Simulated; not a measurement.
# TaN: interstitial B, part 2 of 3

What does interstitial B do to the electrons of TaN (Fm-3m host)? The defect is relaxed in a supercell and its densities are compared with the perfect crystal's.

DFT PBE, scalar-relativistic, plane waves, PAW. Earlier steps stand in the parts before.

### 4 The neutral defect

The input, input.yaml:

```yaml
crystal:
  lattice:
    - [0.0, 6.537, 6.537]
    - [6.537, 0.0, 6.537]
    - [6.537, 6.537, 0.0]
  atoms:
    - { symbol: Ta, position: [0.179246012, 0.153180272, 0.1649361532], spin: 0.2 }
    - { symbol: Ta, position: [0.1725408102, 0.1502990722, 0.4996000151] }
    - { symbol: Ta, position: [0.1567906283, 0.1801327465, 0.824109847] }
    - { symbol: Ta, position: [0.1600429579, 0.5228903861, 0.1680323857] }
    - { symbol: Ta, position: [0.1528177765, 0.4939617706, 0.5269366174] }
    - { symbol: Ta, position: [0.160429986, 0.5022735022, 0.8226029633] }
    - { symbol: Ta, position: [0.1735957382, 0.8182585338, 0.166266732] }
    - { symbol: Ta, position: [0.1766928998, 0.8496565157, 0.4878530344] }
    - { symbol: Ta, position: [0.1420148256, 0.8473999514, 0.8353564345] }
    - { symbol: Ta, position: [0.4922939597, 0.2250709324, 0.158961451], spin: 0.2 }
    - { symbol: Ta, position: [0.5052341196, 0.1553713256, 0.5027024824] }
    - { symbol: Ta, position: [0.492664025, 0.1733617855, 0.8504898862], spin: 0.2 }
    - { symbol: Ta, position: [0.4794337231, 0.5153016066, 0.1585058128] }
    - { symbol: Ta, position: [0.5006933766, 0.5006494525, 0.5136942948] }
    - { symbol: Ta, position: [0.5037942517, 0.492834163, 0.830559906] }
    - { symbol: Ta, position: [0.4906953898, 0.7945609641, 0.1601702489], spin: 0.2 }
    - { symbol: Ta, position: [0.5035808136, 0.8274298072, 0.5076799581] }
    - { symbol: Ta, position: [0.5169115378, 0.8335615593, 0.8158340979] }
    - { symbol: Ta, position: [0.8291249323, 0.170891457, 0.179758563] }
    - { symbol: Ta, position: [0.8353530377, 0.1798799663, 0.4744681704] }
    - { symbol: Ta, position: [0.8280135989, 0.1548878032, 0.8458276729] }
    - { symbol: Ta, position: [0.8320975425, 0.4873849427, 0.1824022714] }
    - { symbol: Ta, position: [0.826787887, 0.5010773086, 0.4867256236] }
    - { symbol: Ta, position: [0.857437048, 0.4969193648, 0.8200443286] }
    - { symbol: Ta, position: [0.8497351715, 0.8253487206, 0.1653559909] }
    - { symbol: Ta, position: [0.8126503911, 0.8454401741, 0.5075752736] }
    - { symbol: Ta, position: [0.8315933298, 0.8354766436, 0.8346327343] }
    - { symbol: "N", position: [9.10616e-05, 0.0092159299, 0.0102670178] }
    - { symbol: "N", position: [0.0055566923, -0.0146023008, 0.3326699202] }
    - { symbol: "N", position: [-0.0174482299, 0.0120896422, 0.6558832624] }
    - { symbol: "N", position: [0.0053874629, 0.3265850838, 0.0102411616] }
    - { symbol: "N", position: [0.0237683012, 0.3302226204, 0.3230170869] }
    - { symbol: "N", position: [-0.0107689091, 0.3240539905, 0.6576396053] }
    - { symbol: "N", position: [-0.0013254223, 0.6531250453, 0.0003738996] }
    - { symbol: "N", position: [-0.0099479047, 0.6671399416, 0.3590344177] }
    - { symbol: "N", position: [-0.0006528401, 0.6949055179, 0.6503021169] }
    - { symbol: "N", position: [0.3263877257, -0.0027128157, -0.0197298806], spin: 0.2 }
    - { symbol: "N", position: [0.373894172, -0.0010491843, 0.3172580487], spin: 0.2 }
    - { symbol: "N", position: [0.3278822291, -0.0037217167, 0.6773355865] }
    - { symbol: "N", position: [0.3038590189, 0.3626129484, 0.0040083726], spin: 0.2 }
    - { symbol: "N", position: [0.3148990025, 0.3384838442, 0.3565999748] }
    - { symbol: "N", position: [0.3481947069, 0.3207487998, 0.6694366092] }
    - { symbol: "N", position: [0.3363757347, 0.6833178149, -0.0343290527] }
    - { symbol: "N", position: [0.3212797312, 0.6497622351, 0.3596751694] }
    - { symbol: "N", position: [0.3210232183, 0.6731846872, 0.6779186239] }
    - { symbol: "N", position: [0.6650746202, -0.0330297164, 0.027806201], spin: 0.2 }
    - { symbol: "N", position: [0.6635282012, 0.0041155085, 0.3157318221] }
    - { symbol: "N", position: [0.6653834969, 0.0227327059, 0.6707724135] }
    - { symbol: "N", position: [0.6853674896, 0.3475396867, -0.0106320846] }
    - { symbol: "N", position: [0.6367239988, 0.3517621763, 0.3343419628] }
    - { symbol: "N", position: [0.6804545199, 0.3151469404, 0.6665897724] }
    - { symbol: "N", position: [0.6823828077, 0.6453545468, -0.0051672752] }
    - { symbol: "N", position: [0.6553271989, 0.6833456272, 0.3192761964] }
    - { symbol: "N", position: [0.6799303415, 0.6459789088, 0.6689756683] }
    - { symbol: B, position: [0.4756428316, 0.0341344158, 0.1273567352], spin: 0.2 }
magnetization:
  spin_polarized: true
basis:
  ecutwfc: 420
  fft_grid_basis: typed
kpoints:
  mp_grid: { grid: [2, 2, 2] }
hamiltonian:
  xc: pbe
  pseudopotentials: { kind: paw }
scf:
  occupations: { method: gaussian, width: 0.05 }
output:
  forces: true
  stress: false
  eigenvalues: true
  bader: true
  write_density: true
  volumetric_format: npy
  populations: true
```

On the command line:

```bash
> dft run input.yaml --threads 8 --pin off --max-ram 16384MiB --backend cpu --events-out ev --progress --plain --runs-dir out
```

The program printed:

```text
Warning: RAYON_NUM_THREADS=8 ignored (pool sized by the plan → 8); use --threads N
[... 10 set-up lines as earlier in the session ...]
Crystal: 55 atoms, lattice volume = 558.683 Å³
Basis set: ecut = 420 eV, 10969 PW (Γ), exchange–correlation on 128×128×128 points (8 copies of the dense FFT grid, shifted against one another)
Bands: 301, of which v1, the nominal top of the filled ones, is band 245 counted from 1 (244 counted from 0)
[... 2 set-up lines as earlier in the session ...]
Magnetic group: BNS 1.1 (UNI 1), of the structure as read, at distance tolerance 8.2e-5 Å
k-points: 8
[... 7 set-up lines as earlier in the session ...]
Initial density: superposition of atomic densities (chi_scale 0.1, normalization cell, long waves kept (reshape's long-wave potential 0.05 eV rms))
Starting moments: Σ|m| = 1.8 μB on 9 of 55 sites
[... 2 set-up lines as earlier in the session ...]
SCF iter   1: F=—  HF=-278714.308541 eV  |F-HF|=—  |Δ(HF+E_count)|=         —  Δρ=3.31e-2 (↑3.31e-2 ↓3.10e-2)  dr2=3.79e1  dr2_m=1.15e-1  M=0.076 μB ∫|m|=0.224 μB  β_m=0.30  ethr=3.10e-3  ⟨swp⟩=6.5  Hψ=18171  notcnv=0  defer=322
Mixer restart at iter 1: flushing history
preconditioner: auto → Kerker (q_TF=auto, 2.668 Å⁻¹)  [metal: Δε(μ)=0.006 eV  Ē_g=10.147 eV  σ=0.050 eV  W_gap=0.07  n_scr=168 (ndim 8)  ℏωp=26.0 eV  f_vac=0.000  D(μ)=14.36/eV (n_scr^D=112)]
spin=Collinear: Kerker preconditioning applied to the charge; magnetization (m = ρ↑ − ρ↓) channel mixes plain (no charge-response kernel on spin).
SCF iter   2: F=—  HF=-278719.108099 eV  |F-HF|=—  |Δ(HF+E_count)|=    4.80e0  Δρ=2.12e-2 (↑2.12e-2 ↓2.06e-2)  dr2=1.43e1  dr2_m=5.96e-2  M=0.040 μB ∫|m|=0.180 μB  β_m=0.52  ethr=3.10e-3  ⟨swp⟩=2.0  Hψ=5909  notcnv=0  defer=765
[... 8 lines left out ...]
SCF iter  11: F=—  HF=-278734.805601 eV  |F-HF|=—  |Δ(HF+E_count)|=   4.89e-8  Δρ=3.73e-6 (↑3.73e-6 ↓3.72e-6)  dr2=4.55e-7  dr2_m=1.25e-11  M=0.000 μB ∫|m|=0.000 μB  β_m=0.96  ethr=8.25e-10  ⟨swp⟩=2.0  Hψ=6890  notcnv=0  defer=764
SCF iter  12: F=—  HF=-278734.805601 eV  |F-HF|=—  |Δ(HF+E_count)|=   1.12e-7  Δρ=1.38e-6 (↑1.38e-6 ↓1.38e-6)  dr2=7.97e-8  dr2_m=1.04e-12  M=0.000 μB ∫|m|=0.000 μB  β_m=0.98  ethr=9.30e-11  ⟨swp⟩=2.0  Hψ=7002  notcnv=0  defer=764
SCF iter  13: F=-278734.805601 eV  HF=-278734.805601 eV  |F-HF|=2.04e-8  |Δ(HF+E_count)|=   2.21e-9  Δρ=9.96e-7 (↑9.94e-7 ↓9.96e-7)  dr2=2.46e-8  dr2_m=7.81e-14  M=0.000 μB ∫|m|=0.000 μB  ethr=1.63e-11  ⟨swp⟩=11.0  Hψ=21020  notcnv=0
SCF 1 converged in 13 iterations: F = -278734.805601 eV  dr2 = 2.46e-8
WARN: the starting moments were not kept: the SCF closed with an absolute magnetisation of 1.1e-6 μB, where they sum to 1.8 μB in size (9 sites). That is at most 0.1 of that sum. Measured as dr2_m measures the in/out step, that magnetisation stands 1.9e-14 eV from none, at or under the dr2_threshold of 1.0e-7 eV: it is no larger than a step whose dr2_m would equal this threshold. The system may hold no moment; this SCF shows only that its start led to no more than that. To try another start: raise the starting moments (crystal.atoms[].spin, magnetization.per_species, magnetization.initial_magnetization, or on a non-collinear deck that types none of these the spinor_matrix: blocks that start its atoms; where the total moment is fixed, keep their sum and leave initial_magnetization as it is; typed ones take the place of any that the run laid by itself, positive ones on a crystal's lanthanoids without a Hubbard term where scf.initial_density.shell_occupations: [] is typed) or, if the notice of its spin-set hold's release reads "site moments contracting" or "site moments show no strong build", lengthen the hold (scf.mixing.spin_hold: { on: { confirm: 4 } }). Each may lead to a state that holds a moment. A second SCF, from the converged charge density, with the starting moments and any scf.initial_density.shell_occupations laid on it anew, would have followed, and was not run: the deck does not ask for one (magnetization.retry_lost_moments is false, the default). To let it run, set magnetization.retry_lost_moments: true and run the deck again, where that key's refused combinations let it; where memory then withholds it, that run's warning says so.
SCF converged after 13 iterations
Magnetization: 0.0000 μB (244.5000 up, 244.5000 down)
Absolute magnetization: 0.0000 μB (∫|ρ↑−ρ↓|, with the PAW one-centre terms)
Spin contamination: 0.0000 ħ² per cell (⟨S²⟩ above its minimum at these occupations)
Per-site moments (μB) at R_I (Å): [(-1.6803594150562508e-8, 0.8873849098171893), (2.3731218977580824e-8, 0.881383098309035), (3.235947585636255e-8, 0.8820749096564795), (8.679854835856394e-9, 0.8773026619065787), (2.1264337503313716e-8, 0.8749296445178734), (5.954949969098666e-9, 0.8831819401250229), (1.805218553834121e-8, 0.8947375508056908), (4.154904959091971e-9, 0.8866365027715672), (-1.032023758343072e-8, 0.8839922524818413), (-1.7592108256806365e-8, 0.8308840973133289), (1.4106000532473907e-8, 0.8929118181288352), (-1.0915991829802661e-8, 0.8824927428264653), (7.916645978440395e-9, 0.8990492819429066), (-8.752896881913781e-9, 0.8934506874241074), (3.38395587513341e-9, 0.8844712170874), (-1.2063321655114629e-8, 0.8330891162859329), (1.1435647460246899e-10, 0.8720074610106637), (5.10717663482032e-9, 0.888431701431122), (5.2950575933860844e-9, 0.8927477368867875), (-7.722856714241818e-9, 0.8886090644764291), (1.4107076948156996e-8, 0.8833609945311653), (6.676220357126641e-9, 0.8981399940719067), (-2.4417726832617964e-9, 0.8873314883284094), (6.411718989430618e-9, 0.8684901719716217), (2.0442021115088284e-10, 0.876629693599526), (9.191394874773156e-9, 0.8847637324865891), (2.0205424903653894e-8, 0.8802981033352757), (1.4418886777173283e-9, 0.8879370960323498), (3.4352474948683573e-9, 0.8866365027715672), (-1.3200926063781558e-9, 0.8864923914566241), (5.049107833596749e-9, 0.8873849098171893), (1.1663470239991988e-8, 0.881383098309035), (-2.5057369382396894e-9, 0.8953177605349738), (3.730784009517676e-10, 0.8876734249408996), (4.6870289554464774e-9, 0.8847637324865891), (-4.0215628289606686e-9, 0.8802981033352757), (-3.285166906113134e-8, 0.8820749096564795), (-2.7099990590604848e-8, 0.6057192118965411), (1.9846957326560077e-9, 0.888431701431122), (-3.0848770717115636e-8, 0.8773026619065787), (6.5264650045665186e-9, 0.8580525633147092), (8.28674894483958e-9, 0.8824927428264653), (-3.00775906267934e-9, 0.8839922524818413), (7.47590523030628e-9, 0.8638475177092247), (3.763861495785965e-9, 0.8962893848488709), (-3.691145501219269e-8, 0.6078934415694821), (6.6278517031612805e-9, 0.8930061683646667), (7.336318198934477e-9, 0.8912052850019772), (7.406235633631644e-9, 0.8626269008993048), (5.063527122128467e-10, 0.8929118181288352), (6.737298394097163e-9, 0.8833609945311653), (5.408906894428581e-9, 0.8588163439743007), (8.672593652840492e-9, 0.8941407964820353), (5.653769233328026e-9, 0.8873314883284094), (1.8359062175967094e-8, 0.6057192118965411)]
Free energy (F): -278734.805601 eV
Harris-Foulkes:  -278734.805601 eV  (|F-HF|=2.04e-8)
Internal energy: -278734.792298 eV  (E = F + TS)
E sigma→0 (E₀):  -278734.798950 eV
Entropy (-TS):   -0.013303 eV (-0.242 meV/atom)
Fermi energy:    21.997551 eV
--- Per-component energies (eV) ---
  E_band       = -803.881593
  E_kinetic    = 13674.871374
  E_local      = -15206.644854  (includes V_loc(G=0)·N_el)
  E_nonlocal   = 1654.565283
  E_hartree    = 5193.404125
  E_xc         = -7624.754360
  E_vxc        = -7708.147473  (∫ρ·V_xc dr)
  E_paw        = -230251.339520  (= ΣΔE_a)
  E_vpaw       = -3605.339233  (= ΣTr[D̂ρ^β])
  E_aug_tail   = 0.006668  (compensation charges beyond the density's cutoff)
  E_ewald      = -46174.901015
  E_smearing   = -0.013303  (= −TS)
  E_closure    = 0.000000  (closes the sum)
  Σ components = -278734.805601   (vs F -278734.805601, Δ=0.00e0)
--- Forces (eV/Å), atoms counted from 1 ---
  atom   1  Ta     0.01596534    -0.01076074    -0.02321924
  atom   2  Ta    -0.00720002    -0.00698767    -0.01755756
  atom   3  Ta    -0.00148666    -0.02348914    -0.00613253
  atom   4  Ta     0.00275777    -0.01454795    -0.01531713
  atom   5  Ta     0.02230777     0.00433660    -0.02587575
  atom   6  Ta     0.00018464    -0.02341269    -0.00725892
  atom   7  Ta     0.00803644    -0.00183359    -0.01916195
  atom   8  Ta     0.00582904    -0.00119255     0.00541479
  atom   9  Ta     0.00721105     0.00324340    -0.01152876
  atom  10  Ta     0.03061269    -0.00001975     0.02548630
  atom  11  Ta    -0.00548329     0.01088711     0.00241917
  atom  12  Ta     0.02455379     0.02251916     0.02257158
  atom  13  Ta    -0.00651164    -0.00331364    -0.02008399
  atom  14  Ta     0.00868966     0.01270885    -0.00318821
  atom  15  Ta    -0.02097026    -0.02178804     0.00389143
  atom  16  Ta    -0.01238802    -0.00651762     0.00766593
  atom  17  Ta    -0.01043631     0.02476789    -0.00975144
  atom  18  Ta    -0.02393024    -0.00695366     0.02429214
  atom  19  Ta    -0.00700411    -0.00393971    -0.00440720
  atom  20  Ta    -0.00456248     0.00842424    -0.01206887
  atom  21  Ta     0.01497804     0.00300751    -0.00071409
  atom  22  Ta     0.00968028     0.01989157     0.00408595
  atom  23  Ta    -0.00552340     0.00318573     0.00662042
  atom  24  Ta    -0.01024693     0.00120637     0.03146237
  atom  25  Ta    -0.00513155     0.01251541     0.01367338
  atom  26  Ta    -0.00184296    -0.00192373    -0.00837851
  atom  27  Ta    -0.00314868     0.00744624     0.00367196
  atom  28  N     -0.00533286     0.00432173    -0.00474205
  atom  29  N     -0.00012591    -0.00527331    -0.00542921
  atom  30  N     -0.00283898    -0.00867105    -0.00334959
  atom  31  N     -0.00754718     0.01487483    -0.00618455
  atom  32  N     -0.00237899    -0.00210169     0.00334212
  atom  33  N     -0.00102481    -0.02254721    -0.00743096
  atom  34  N      0.00279286     0.00493223     0.00177205
  atom  35  N      0.00832948     0.00398751    -0.00236872
  atom  36  N      0.00105954    -0.01824275     0.00537475
  atom  37  N     -0.00114751     0.00304915     0.00902400
  atom  38  N      0.01860053     0.00346781     0.00469182
  atom  39  N     -0.00736672    -0.00237304     0.00540388
  atom  40  N     -0.00621110    -0.01066264     0.00523916
  atom  41  N      0.00147836    -0.00311331     0.00795015
  atom  42  N      0.00403720     0.01008657     0.00375173
  atom  43  N     -0.00500235     0.00044278    -0.00600359
  atom  44  N      0.00820283     0.00176915    -0.00599993
  atom  45  N      0.00410022    -0.00468184     0.00395696
  atom  46  N     -0.00942605    -0.02482698    -0.02729433
  atom  47  N      0.00215641     0.00211863     0.00539114
  atom  48  N      0.00373046     0.00622810     0.00404986
  atom  49  N      0.00333915     0.00059983     0.01084156
  atom  50  N     -0.00606480    -0.00211244     0.00725507
  atom  51  N     -0.00154029    -0.00680760     0.01087901
  atom  52  N      0.00438793    -0.00218935    -0.00543906
  atom  53  N      0.00563228     0.01340309    -0.00892775
  atom  54  N      0.00206577     0.00765065     0.00517602
  atom  55  B     -0.03884232     0.02918773     0.02246913
  max |Σ_I F_I| component: 2.38e-5 eV/Å
--- Band table (eV; the first three rows and the last of 16) ---
[... 4 lines left out ...]
--- Löwdin populations: 55 sites ---
  site symbol       q [e]    m [muB]
     0     Ta     12.1793    -0.0000
     1     Ta     12.2134     0.0000
     2     Ta     12.1847     0.0000
     3     Ta     12.2345     0.0000
     4     Ta     12.2152     0.0000
     5     Ta     12.1997     0.0000
     6     Ta     12.2286     0.0000
     7     Ta     12.2483     0.0000
     8     Ta     12.2385    -0.0000
     9     Ta     12.3168    -0.0000
    10     Ta     12.2120     0.0000
    11     Ta     12.1759    -0.0000
    12     Ta     12.2681     0.0000
    13     Ta     12.2223    -0.0000
    14     Ta     12.2138     0.0000
    15     Ta     12.2804    -0.0000
    16     Ta     12.2235     0.0000
    17     Ta     12.2376     0.0000
    18     Ta     12.2033     0.0000
    19     Ta     12.2440    -0.0000
    20     Ta     12.2568     0.0000
    21     Ta     12.2112     0.0000
    22     Ta     12.2095    -0.0000
    23     Ta     12.2422     0.0000
    24     Ta     12.2250     0.0000
    25     Ta     12.2369     0.0000
    26     Ta     12.1902     0.0000
    27      N      5.7018     0.0000
    28      N      5.7059     0.0000
    29      N      5.6825    -0.0000
    30      N      5.6972     0.0000
    31      N      5.6998     0.0000
    32      N      5.7060    -0.0000
    33      N      5.7063     0.0000
    34      N      5.7051     0.0000
    35      N      5.6902    -0.0000
    36      N      5.7127    -0.0000
    37      N      5.5109    -0.0000
    38      N      5.7008     0.0000
    39      N      5.6946    -0.0000
    40      N      5.7008     0.0000
    41      N      5.6982     0.0000
    42      N      5.6997    -0.0000
    43      N      5.6862     0.0000
    44      N      5.7131     0.0000
    45      N      5.5287    -0.0000
    46      N      5.7063     0.0000
    47      N      5.6989     0.0000
    48      N      5.6924     0.0000
    49      N      5.7068     0.0000
    50      N      5.6870     0.0000
    51      N      5.6942     0.0000
    52      N      5.7034     0.0000
    53      N      5.6998     0.0000
    54      B      3.3116     0.0000
  spilling = 0.004187 (of n_electrons = 489.000000)
--- Bader charges: 55 sites ---
  site symbol  charge [e]  shift [e]    m [muB]
     0     Ta      1.8104     0.0025     0.0000
     1     Ta      1.8280     0.0002     0.0000
     2     Ta      1.8595     0.0001     0.0000
     3     Ta      1.7281     0.0008     0.0000
     4     Ta      1.7937     0.0002     0.0000
     5     Ta      1.8355     0.0002     0.0000
     6     Ta      1.7448     0.0010     0.0000
     7     Ta      1.7226     0.0008     0.0000
     8     Ta      1.7446     0.0009     0.0000
     9     Ta      1.4626     0.0019     0.0000
    10     Ta      1.8049     0.0007     0.0000
    11     Ta      1.8094     0.0032     0.0000
    12     Ta      1.6203     0.0016     0.0000
    13     Ta      1.7912     0.0007     0.0000
    14     Ta      1.7901     0.0008     0.0000
    15     Ta      1.5446     0.0016     0.0000
    16     Ta      1.8130     0.0007     0.0000
    17     Ta      1.7547     0.0008     0.0000
    18     Ta      1.8282     0.0005     0.0000
    19     Ta      1.7129     0.0008     0.0000
    20     Ta      1.7322     0.0011     0.0000
    21     Ta      1.7841     0.0007     0.0000
    22     Ta      1.7970     0.0006     0.0000
    23     Ta      1.7512     0.0002     0.0000
    24     Ta      1.7746     0.0005     0.0000
    25     Ta      1.7216     0.0009     0.0000
    26     Ta      1.9059     0.0001     0.0000
    27      N     -1.8021     0.0005     0.0000
    28      N     -1.7843     0.0006     0.0000
    29      N     -1.7771     0.0002     0.0000
    30      N     -1.7942     0.0003     0.0000
    31      N     -1.7812     0.0006     0.0000
    32      N     -1.7605     0.0007     0.0000
    33      N     -1.7864     0.0005     0.0000
    34      N     -1.7865     0.0005     0.0000
    35      N     -1.7693     0.0003     0.0000
    36      N     -1.7279     0.0012     0.0000
    37      N     -1.8944     0.0014     0.0000
    38      N     -1.8035     0.0006     0.0000
    39      N     -1.7115     0.0009     0.0000
    40      N     -1.7584     0.0003     0.0000
    41      N     -1.7920     0.0004     0.0000
    42      N     -1.7512     0.0005     0.0000
    43      N     -1.7592     0.0000     0.0000
    44      N     -1.8094     0.0008     0.0000
    45      N     -1.8761     0.0011     0.0000
    46      N     -1.7740     0.0012     0.0000
    47      N     -1.7756     0.0007     0.0000
    48      N     -1.7675     0.0002     0.0000
    49      N     -1.7764     0.0007     0.0000
    50      N     -1.7859     0.0004     0.0000
    51      N     -1.7722     0.0003     0.0000
    52      N     -1.7737     0.0011     0.0000
    53      N     -1.8036     0.0003     0.0000
    54      B      0.6885     0.0070     0.0000
  estimated error of the sums over rays = 7.7e-4 e
```

Wall time 4.8 min (8 threads of Arm Neoverse N1, shared host); peak memory 6.4 GiB.

Density of the defect cell less that of the perfect one in a lattice plane of the grid's cell (edges 9.24 and 9.24 Å, at 0.491 of the third edge), which holds Ta and B.

Values in e/Å³, 12 rows by 12 columns:
```
-0.05  0.22  1.17  0.11  0.02  0.17 -0.34 -0.02  0.00 -0.67 -0.77 -0.02
-0.03 -0.65  0.27  0.83  0.05  0.39  0.09 -0.49  0.00 -0.19  0.43 -0.24
 0.00 -0.05 -0.83 -0.48  0.02  0.05  0.31 -0.13 -0.04 -0.01  0.47  0.50
 0.04  0.01 -0.02  0.01  0.01  0.06  0.07  0.00  0.00  0.02  0.04  0.05
 0.02  0.48 -0.07  0.00  0.02  0.33  1.05  0.09  0.00  0.47  0.45  0.02
 0.00  0.45  0.12 -0.62 -0.02 -0.51  0.43  0.47  0.01 -0.03  0.18 -0.09
-0.03  0.01 -0.01 -0.50  0.00  0.01 -0.73 -0.51  0.00 -0.01 -0.38 -0.45
 0.03 -0.06  0.02 -0.02 -0.03  0.02 -0.03 -0.05  0.00 -0.03 -0.04  0.15
 0.30 -1.44 -0.03  0.45 -0.01 -0.75 -0.82 -0.02  0.26  0.49 -1.66  0.09
 0.46 -0.94  0.11  2.08  0.54 -0.02  0.21  0.13  0.29  2.94  0.49 -1.53
 0.54  0.59 -0.92  1.36  0.87  0.11  0.65  0.85  0.10  0.55  1.52 -1.01
 0.02  0.30  0.14 -0.02  0.11  0.07  0.01  0.02  0.00  0.00  0.05 -0.04
```
Columns run along the first of these edges and rows up along the second, over one cell in 12 and 12 even steps from the bottom left corner. Atoms in the plane (fractional): Ta at (0.23, 0.16), Ta at (0.16, 0.50), Ta at (0.17, 0.85), Ta at (0.52, 0.16), Ta at (0.50, 0.51), Ta at (0.49, 0.83), Ta at (0.79, 0.16), Ta at (0.83, 0.51), B at (0.03, 0.13).

[end of part 2 of 3]
